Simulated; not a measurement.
# SiO2: Cl on a O site, part 3 of 4

Aim: put Cl on a O site into a supercell of SiO2 (P4_32_12 host), relax it, and see where its spin, its levels and any extra charge sit.

DFT PBE, scalar-relativistic, plane waves, PAW. The steps go on from the part before.

## Step 5: Energy-resolved densities of the defect cell

input.yaml

```yaml
crystal:
  lattice:
    - [-4.9329, 4.9329, 6.4645]
    - [4.9329, -4.9329, 6.4645]
    - [4.9329, 4.9329, -6.4645]
  atoms:
    - { symbol: Si, position: [0.6597290911, 0.162455258, 0.3187043593] }
    - { symbol: Si, position: [0.1838766413, 0.6308647842, 0.3041052018] }
    - { symbol: Si, position: [0.1577888383, 0.1591862608, 0.8409314849] }
    - { symbol: Si, position: [0.6498473154, 0.6650198802, 0.793963094] }
    - { symbol: Si, position: [0.7934764413, 0.4880269624, -0.0115064626] }
    - { symbol: Si, position: [0.2731733271, 0.9793341504, 0.0293984038] }
    - { symbol: Si, position: [0.2746321386, 0.4415081268, 0.4885739388] }
    - { symbol: Si, position: [0.781842106, 0.9729779711, 0.5056270967] }
    - { symbol: Si, position: [0.0501178553, 0.0632083561, 0.1656749581], spin: 0.1 }
    - { symbol: Si, position: [0.586745177, 0.5922741531, 0.1634225119] }
    - { symbol: Si, position: [0.6000075181, 0.1129947005, 0.6920379953] }
    - { symbol: Si, position: [0.0886020113, 0.6208893602, 0.6824151754] }
    - { symbol: Si, position: [0.7244545048, 0.0495375061, -0.0004199756] }
    - { symbol: Si, position: [0.2161627736, 0.5371274327, -0.0202689491] }
    - { symbol: Si, position: [0.2592601532, -0.0015338584, 0.5618146839] }
    - { symbol: Si, position: [0.7054480332, 0.5335861649, 0.4766249142] }
    - { symbol: Cl, position: [0.0184885779, -0.0585376353, 0.348549677], spin: 0.07 }
    - { symbol: O, position: [0.5708708234, 0.5165137354, 0.2797548386] }
    - { symbol: O, position: [0.5911411209, 0.0782116396, 0.8403437494] }
    - { symbol: O, position: [0.0830684971, 0.5586172338, 0.8138618894] }
    - { symbol: O, position: [0.6586204428, 0.349090808, 0.4449445167] }
    - { symbol: O, position: [0.2563338806, 0.8088631678, 0.510394847], spin: 0.01 }
    - { symbol: O, position: [0.1398796986, 0.3428486518, 0.9124313198] }
    - { symbol: O, position: [0.6493476847, 0.8507476923, 0.9243914277], spin: 0.01 }
    - { symbol: O, position: [0.4686942372, 0.0205360865, 0.1889357809] }
    - { symbol: O, position: [0.9773710692, 0.5410596622, 0.1745928387] }
    - { symbol: O, position: [0.9685679918, 0.0115159936, 0.6787981239] }
    - { symbol: O, position: [0.466047687, 0.5183942174, 0.6774677931] }
    - { symbol: O, position: [0.6537816119, 0.4779823265, 0.0389060821] }
    - { symbol: O, position: [0.1352618374, 0.9352368842, 0.0733475399], spin: 0.03 }
    - { symbol: O, position: [0.1464536534, 0.4974159898, 0.5523211152] }
    - { symbol: O, position: [0.6471646846, 0.9681142316, 0.5645815366] }
    - { symbol: O, position: [0.7910574533, 0.1200870864, 0.4642229809] }
    - { symbol: O, position: [0.2723834418, 0.5089816804, 0.35846125] }
    - { symbol: O, position: [0.25889718, 0.1466722521, 1.0237303177] }
    - { symbol: O, position: [0.796059191, 0.6246574929, 0.9313157099] }
    - { symbol: O, position: [0.7281119675, 0.1680565622, 0.1922397981] }
    - { symbol: O, position: [0.239183941, 0.6671316204, 0.1822420599] }
    - { symbol: O, position: [0.2758461242, 0.1337827699, 0.7561590546] }
    - { symbol: O, position: [0.6904056182, 0.6694227494, 0.6476420172] }
    - { symbol: O, position: [0.9070899677, 0.110858614, 0.0246311662], spin: 0.1 }
    - { symbol: O, position: [0.4015278354, 0.5793292766, 0.0126087535] }
    - { symbol: O, position: [0.4032686739, 0.0897770546, 0.5523314469] }
    - { symbol: O, position: [0.8989221883, 0.6038965606, 0.5368151031] }
    - { symbol: O, position: [0.2124782094, 0.236675096, 0.3602460565], spin: 0.02 }
    - { symbol: O, position: [0.7167070449, 0.7889995193, 0.3136343756] }
    - { symbol: O, position: [0.7373335554, 0.3003748436, 0.8027325402] }
    - { symbol: O, position: [0.2203150078, 0.8182582192, 0.8219683608] }
magnetization:
  spin_polarized: true
basis:
  ecutwfc: 420
  fft_grid_basis: typed
kpoints:
  mp_grid: { grid: [2, 2, 2] }
hamiltonian:
  xc: pbe
  pseudopotentials: { kind: paw }
scf:
  occupations: { method: gaussian, width: 0.05 }
  n_extra_bands: 18
output:
  forces: true
  stress: false
  eigenvalues: true
  bader: false
  write_density: false
  volumetric_format: npy
  populations: true
  band_densities:
    - { e_range: [-1.17, -0.56] }
    - { e_range: [0.56, 1.17] }
    - { e_range: [-0.73, -0.54] }
    - { e_range: [0.54, 0.89] }
  dos:
    e_range: [-30, 8]
    de: 0.02
    method: { smearing: { sigma: 0.03, scheme: gaussian } }
    projected: { site_lists: { Cl: [Cl], O: [O], Si: [Si] } }
checkpoint:
  read: start.run
  write: ck
  compress: false
  write_wavefunctions: false
  write_every: 100000
```

Started as:

```sh
$ dft run input.yaml --threads 4 --pin off --max-ram 10240MiB --backend cpu --events-out ev --progress --plain --runs-dir out
```

What it wrote, shortened:

```text
Warning: the band count 147 (scf.n_extra_bands) hosts the net moment |M| = 0.3400 μB (N_el = 257) but caps the reachable moment at 2·n_bands − N_el = 37.0000 μB, below the 177 bands that the automatic rule leaves for it — a moment growing past the seed, or the majority channel's smearing [...]
Warning: checkpoint.read: spin seed differs: saved 2509c4433057…, current a00cd2199453…; the loaded state replaces the seed-built initial guess (but the starting_ns of a DFT+U solve that opens without the state's occupation matrices), so the run may converge into the producing seed's [...]
Warning: RAYON_NUM_THREADS=4 ignored (pool sized by the plan → 4); use --threads N
[...]
    38      O      6.7727     0.0041
    39      O      6.7843     0.0006
    40      O      6.7563     0.1175
    41      O      6.7828     0.0001
    42      O      6.7629     0.0003
    43      O      6.7842     0.0001
    44      O      6.7692     0.0241
    45      O      6.7925     0.0004
    46      O      6.7764     0.0007
    47      O      6.7816     0.0019
  spilling = 0.013866 (of n_electrons = 257.000000)
--- Band densities, each state counted as filled ---
  window                                       electrons  max residual (eV)  cut levels
  e_range: [-1.17, -0.56]            1.000000 + 0.000000             1.4e-6           0
  e_range: [0.56, 1.17]              0.000000 + 1.000000             1.2e-4           0
  e_range: [-0.73, -0.54]            1.000000 + 0.000000             1.4e-6           0
  e_range: [0.54, 0.89]              0.000000 + 1.000000             1.2e-4           0
```

Run time: 39 s. Hardware: 4 threads of Arm Neoverse V2, shared host; peak memory 2.8 GiB.

A state near the Fermi level.

The state is localised: about 80 % lies on the atoms within 3.2 Å of the site, which are 15 % of all atoms; mostly on one Si atom 1.5 Å from the site (25 %), one Cl atom 1.3 Å from the site (20 %), one O atom 3.0 Å from the site (20 %) and one O atom 2.4 Å from the site (10 %).
Its character is Si 3s (35 %), Si 3p (30 %) and O 2p (20 %).
The window holds 1 spin-orbital, empty, all of one spin.
The perfect supercell's gap is 5.7 eV at this level.

A state near the Fermi level.

- The state is localised: about 85 % lies on the atoms within 3.2 Å of the site, which are 15 % of all atoms; mostly on one Si atom 1.5 Å from the site (30 %), one Cl atom 1.3 Å from the site (25 %), one O atom 3.0 Å from the site (20 %) and one O atom 2.4 Å from the site (under 10 %).
- Its character is Si 3p (35 %), Si 3s (30 %) and O 2p (25 %).
- The window holds 1 spin-orbital, filled, all of one spin.
- The perfect supercell's gap is 5.7 eV at this level.

[end of part 3 of 4]
